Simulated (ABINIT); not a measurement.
# InPt (R-3m) in ABINIT: equation of state

Aim: energy against volume of InPt in PBE, for its equilibrium volume and stiffness.

All numbers are computed with ABINIT 10.8.3 (patched build); they aren't measurements. Logs are shortened: lines on timing, memory, paths and dates and some standing lists are left out, and cuts for length are marked. The log counts tension as positive stress, the text compression.

**1. Starting point**

The structure is trigonal, space group R-3m (No. 166). Conventional cell: a = 3.165 Å, b = 3.165 Å, c = 12.986 Å, α = 90.00°, β = 90.00°, γ = 120.00°. Pt (site symmetry -3m) has 6 In at 2.83 Å and 6 Pt at 3.16 Å as nearest neighbours. In (site symmetry -3m) is surrounded by 6 Pt at 2.83 Å and 6 In at 3.16 Å.

The cell comes from a database or a generator and needn't be the stable form of this composition.

**2. Equation of state, PBE**

run.abi

```
# Datasets: one volume each
ndtset 7
getwfk -1
scalecart1 3*0.9795861087
scalecart2 3*0.9864848297
scalecart3 3*0.9932883884
scalecart4 3*1.0000000000
scalecart5 3*1.0066227096
scalecart6 3*1.0131594038
scalecart7 3*1.0196128224

# Pseudopotentials
pp_dirpath "./"
pseudos "Pt.GGA_PBE-JTH.xml, In.GGA_PBE-JTH.xml"

# Structure
acell 4.6985009246 4.6985009246 4.6985009246 Angstrom
rprim
     0.3367974354     0.1944500900     0.9212798978
    -0.3367974354     0.1944500900     0.9212798978
     0.0000000000    -0.3889001800     0.9212798978
ntypat 2
znucl 78 49
natom 2
typat 1 2
xred
     0.0000000000     0.0000000000     0.0000000000
     0.5000000000     0.5000000000     0.5000000000

# Plane-wave basis
ecut 598.650497 eV
pawecutdg 44.0
pawxcdev 0

# k points
kptopt 1
ngkpt 10 10 10
nshiftk 1
shiftk 0.0 0.0 0.0

# Exchange and correlation
ixc 11

# Bands and occupations
nband 16
occopt 3
tsmear 0.05 eV

# SCF cycle
nstep 100
tolvrs 1.0e-9

# Output
iomode 3
prtwf 1
prtden 0
prteig 0
prtebands 0
enunit 1
```

Potentials or basis: JTH PAW PBE v2.0.

On the command line:

```bash
$ abinit run.abi > log 2>&1
```

run.abo:

```text
.Version 10.8.3 of ABINIT
 DATASET    1 : space group R-3 m (#166); Bravais hR (rhombohedral)
================================================================================
 Values of the parameters that define the memory need for DATASET  1.
     intxc =       0    ionmov =       0      iscf =      17    lmnmax =      18
     lnmax =       6     mgfft =      40  mpssoang =       3    mqgrid =    3001
     natom =       2  nloc_mem =       2    nspden =       1   nspinor =       1
    nsppol =       1      nsym =      12    n1xccc =       1    ntypat =       2
    occopt =       3   xclevel =       2
       mpw =        1184          nfft =       64000          nkpt =         116
 PAW method is used; the additional fine FFT grid is defined by:
   mgfftf=        54    nfftf =    157464
================================================================================
================================================================================
[... 71 lines left out ...]
 DATASET    7 : space group R-3 m (#166); Bravais hR (rhombohedral)
================================================================================
 Values of the parameters that define the memory need for DATASET  7.
     intxc =       0    ionmov =       0      iscf =      17    lmnmax =      18
     lnmax =       6     mgfft =      40  mpssoang =       3    mqgrid =    3001
     natom =       2  nloc_mem =       2    nspden =       1   nspinor =       1
    nsppol =       1      nsym =      12    n1xccc =       1    ntypat =       2
    occopt =       3   xclevel =       2
       mpw =        1350          nfft =       64000          nkpt =         116
 PAW method is used; the additional fine FFT grid is defined by:
   mgfftf=        60    nfftf =    216000
================================================================================
================================================================================

--------------------------------------------------------------------------------
------------- Echo of variables that govern the present computation ------------
--------------------------------------------------------------------------------
 -outvars: echo values of preprocessed input variables --------
            acell      8.8788799498E+00  8.8788799498E+00  8.8788799498E+00 Bohr
              amu      1.95080000E+02  1.14820000E+02
             ecut      2.20000000E+01 Hartree
           enunit           1
           getwfk          -1
                       outvar_i_n : Printing only first  50 k-points.
              ixc          11
           jdtset        1    2    3    4    5    6    7
                       outvar_i_n : Printing only first  50 k-points.
         kptrlatt       10    0    0      0   10    0      0    0   10
          kptrlen1     5.85867725E+01
          kptrlen2     5.89993689E+01
          kptrlen3     5.94062740E+01
          kptrlen4     5.98076799E+01
          kptrlen5     6.02037688E+01
          kptrlen6     6.05947133E+01
          kptrlen7     6.09806773E+01
            natom           2
            nband          16
           ndtset           7
            ngfft          40      40      40
          ngfftdg1         54      54      54
          ngfftdg2         54      54      54
          ngfftdg3         54      54      54
          ngfftdg4         54      54      54
          ngfftdg5         54      54      54
          ngfftdg6         54      54      54
          ngfftdg7         60      60      60
             nkpt         116
            nstep         100
             nsym          12
           ntypat           2
                       prtocc : prtvol=0, do not print more k-points.
           occopt           3
        pawecutdg      4.40000000E+01 Hartree
         pawxcdev           0
           prtden           0
        prtebands           0
           prteig           0
            rprim1     3.2992208916E-01  1.9048060700E-01  9.0247299011E-01
                      -3.2992208916E-01  1.9048060700E-01  9.0247299011E-01
                       0.0000000000E+00 -3.8096121400E-01  9.0247299011E-01
            rprim2     3.3224556070E-01  1.9182206392E-01  9.0882864309E-01
[... 22 lines left out ...]
                       outvars : Printing only first  50 k-points.
           xangst1     0.0000000000E+00  0.0000000000E+00  0.0000000000E+00
                      -5.4599083021E-17 -3.6277894684E-17  6.3604052677E+00
           xangst2     0.0000000000E+00  0.0000000000E+00  0.0000000000E+00
                       0.0000000000E+00  0.0000000000E+00  6.4051983298E+00
           xangst3     0.0000000000E+00  0.0000000000E+00  0.0000000000E+00
                       5.7006388203E-17  3.3498178095E-17  6.4493735076E+00
           xangst4     0.0000000000E+00  0.0000000000E+00  0.0000000000E+00
                       5.8185527567E-17  3.2136625235E-17  6.4929516774E+00
           xangst5     0.0000000000E+00  0.0000000000E+00  0.0000000000E+00
                      -5.8151896597E-17  3.0793107503E-17  6.5359526108E+00
           xangst6     0.0000000000E+00  0.0000000000E+00  0.0000000000E+00
                       2.8501743927E-17 -1.4733519654E-17  6.5783950504E+00
           xangst7     0.0000000000E+00  0.0000000000E+00  0.0000000000E+00
                       0.0000000000E+00  0.0000000000E+00  6.6202967855E+00
            xcart1     0.0000000000E+00  0.0000000000E+00  0.0000000000E+00
                      -1.0317731363E-16 -6.8555285378E-17  1.2019424006E+01
            xcart2     0.0000000000E+00  0.0000000000E+00  0.0000000000E+00
                       0.0000000000E+00  0.0000000000E+00  1.2104070625E+01
            xcart3     0.0000000000E+00  0.0000000000E+00  0.0000000000E+00
                       1.0772646113E-16  6.3302382316E-17  1.2187549613E+01
            xcart4     0.0000000000E+00  0.0000000000E+00  0.0000000000E+00
                       1.0995471159E-16  6.0729420306E-17  1.2269900419E+01
            xcart5     0.0000000000E+00  0.0000000000E+00  0.0000000000E+00
                      -1.0989115827E-16  5.8190539747E-17  1.2351160406E+01
            xcart6     0.0000000000E+00  0.0000000000E+00  0.0000000000E+00
                       5.3860490132E-17 -2.7842317017E-17  1.2431364993E+01
            xcart7     0.0000000000E+00  0.0000000000E+00  0.0000000000E+00
                       0.0000000000E+00  0.0000000000E+00  1.2510547797E+01
             xred      0.0000000000E+00  0.0000000000E+00  0.0000000000E+00
                       5.0000000000E-01  5.0000000000E-01  5.0000000000E-01
            znucl       78.00000   49.00000

================================================================================

 chkinp: Checking input parameters for consistency, jdtset=   1.

 chkinp: Checking input parameters for consistency, jdtset=   2.
[... 40 lines left out ...]
 getcut: wavevector=  0.0000  0.0000  0.0000  ngfft=  54  54  54
         ecut(hartree)=     44.000   => boxcut(ratio)=   2.07930

--- Pseudopotential description ------------------------------------------------
- pspini: atom type   1  psp file is ./Pt.GGA_PBE-JTH.xml
 Pseudopotential format is: paw10
 basis_size (lnmax)=  6 (lmn_size= 18), orbitals=   0   0   1   1   2   2
 Spheres core radius: rc_sph= 2.51621648
 Shapefunction is SIN type: shapef(r)=[sin(pi*r/rshp)/(pi*r/rshp)]**2
 Radius for shape functions =  2.25451594
 Compensation charge density is not taken into account in XC energy/potential

- pspini: atom type   2  psp file is ./In.GGA_PBE-JTH.xml
 Pseudopotential format is: paw10
 basis_size (lnmax)=  6 (lmn_size= 18), orbitals=   0   0   1   1   2   2
 Spheres core radius: rc_sph= 2.50644782
 Shapefunction is BESSEL type: shapef(r,l)=aa(1,l)*jl(q(1,l)*r)+aa(2,l)*jl(q(2,l)*r)
 Radius for shape functions =  1.40569481
 Compensation charge density is not taken into account in XC energy/potential

   1.32341863E+03                                ecore*ucvol(ha*bohr**3)
--------------------------------------------------------------------------------

================================================================================

--- !BeginCycle
iteration_state: {dtset: 1, }
solver: {iscf: 17, nstep: 100, nline: 4, wfoptalg: 10, }
tolerances: {tolvrs: 1.00E-09, }
...
[... 1091 lines left out ...]
 getcut: wavevector=  0.0000  0.0000  0.0000  ngfft=  60  60  60
         ecut(hartree)=     44.000   => boxcut(ratio)=   2.21972

 getcut : COMMENT -
  Note that boxcut > 2.2 ; recall that boxcut=Gcut(box)/Gcut(sphere) = 2
  is sufficient for exact treatment of convolution.
  Such a large boxcut is a waste : you could raise ecut
  e.g. ecut=   54.198619 Hartrees makes boxcut=2

--------------------------------------------------------------------------------

-inwffil : will read wavefunctions from disk file runo_DS6_WFK.nc

================================================================================
[... 140 lines left out ...]
-Cartesian components of stress tensor (GPa)         [Pressure= -6.9262E+00 GPa]
- sigma(1 1)=  6.36001629E+00  sigma(3 2)=  0.00000000E+00
- sigma(2 2)=  6.36001623E+00  sigma(3 1)=  0.00000000E+00
- sigma(3 3)=  8.05868322E+00  sigma(2 1)=  0.00000000E+00

== END DATASET(S) ==============================================================
================================================================================

 -outvars: echo values of variables after computation  --------
            acell      8.8788799498E+00  8.8788799498E+00  8.8788799498E+00 Bohr
           etotal1    -8.5077819004E+01
           etotal2    -8.5079048630E+01
           etotal3    -8.5079702717E+01
           etotal4    -8.5079850345E+01
           etotal5    -8.5079554143E+01
           etotal6    -8.5078869520E+01
           etotal7    -8.5077847263E+01
            fcart1    -0.0000000000E+00 -0.0000000000E+00 -0.0000000000E+00
                      -0.0000000000E+00 -0.0000000000E+00 -0.0000000000E+00
            fcart2    -0.0000000000E+00 -0.0000000000E+00 -0.0000000000E+00
                      -0.0000000000E+00 -0.0000000000E+00 -0.0000000000E+00
            fcart3    -0.0000000000E+00 -0.0000000000E+00 -0.0000000000E+00
                      -0.0000000000E+00 -0.0000000000E+00 -0.0000000000E+00
            fcart4    -0.0000000000E+00 -0.0000000000E+00 -0.0000000000E+00
                      -0.0000000000E+00 -0.0000000000E+00 -0.0000000000E+00
            fcart5    -0.0000000000E+00 -0.0000000000E+00 -0.0000000000E+00
                      -0.0000000000E+00 -0.0000000000E+00 -0.0000000000E+00
[... 38 lines left out ...]
                       0.0000000000E+00  0.0000000000E+00  0.0000000000E+00
           xangst1     0.0000000000E+00  0.0000000000E+00  0.0000000000E+00
                      -5.4599083021E-17 -3.6277894684E-17  6.3604052677E+00
           xangst2     0.0000000000E+00  0.0000000000E+00  0.0000000000E+00
                       0.0000000000E+00  0.0000000000E+00  6.4051983298E+00
           xangst3     0.0000000000E+00  0.0000000000E+00  0.0000000000E+00
                       5.7006388203E-17  3.3498178095E-17  6.4493735076E+00
           xangst4     0.0000000000E+00  0.0000000000E+00  0.0000000000E+00
                       5.8185527567E-17  3.2136625235E-17  6.4929516774E+00
           xangst5     0.0000000000E+00  0.0000000000E+00  0.0000000000E+00
                      -5.8151896597E-17  3.0793107503E-17  6.5359526108E+00
           xangst6     0.0000000000E+00  0.0000000000E+00  0.0000000000E+00
                       2.8501743927E-17 -1.4733519654E-17  6.5783950504E+00
           xangst7     0.0000000000E+00  0.0000000000E+00  0.0000000000E+00
                       0.0000000000E+00  0.0000000000E+00  6.6202967855E+00
             xred      0.0000000000E+00  0.0000000000E+00  0.0000000000E+00
                       5.0000000000E-01  5.0000000000E-01  5.0000000000E-01
 Calculation completed.
```

It took 18 min on 1 thread of Arm Neoverse V1, shared host; peak memory 0.28 GiB.

Results:

```yaml
Equilibrium_volume: 18.70 Å³/atom
Bulk_modulus_at_fixed_shape_and_positions: 131 GPa
Pressure_derivative_of_the_bulk_modulus: 5.6
```

Energy against volume, from the lowest point:
```csv
volume (Å³/atom),energy (meV/atom)
17.648,27.64
18.023,10.91
18.399,2.01
18.774,0.00
19.150,4.03
19.525,13.34
19.901,27.25
```

Caveat: pressures at fixed basis lie under the slope of the energies; the cell was scaled at fixed shape and fractional positions, which overstates the stiffness of a crystal with free parameters, most of all of layers and chains. The run has no spin-orbit coupling, so splittings on Pt are missing.
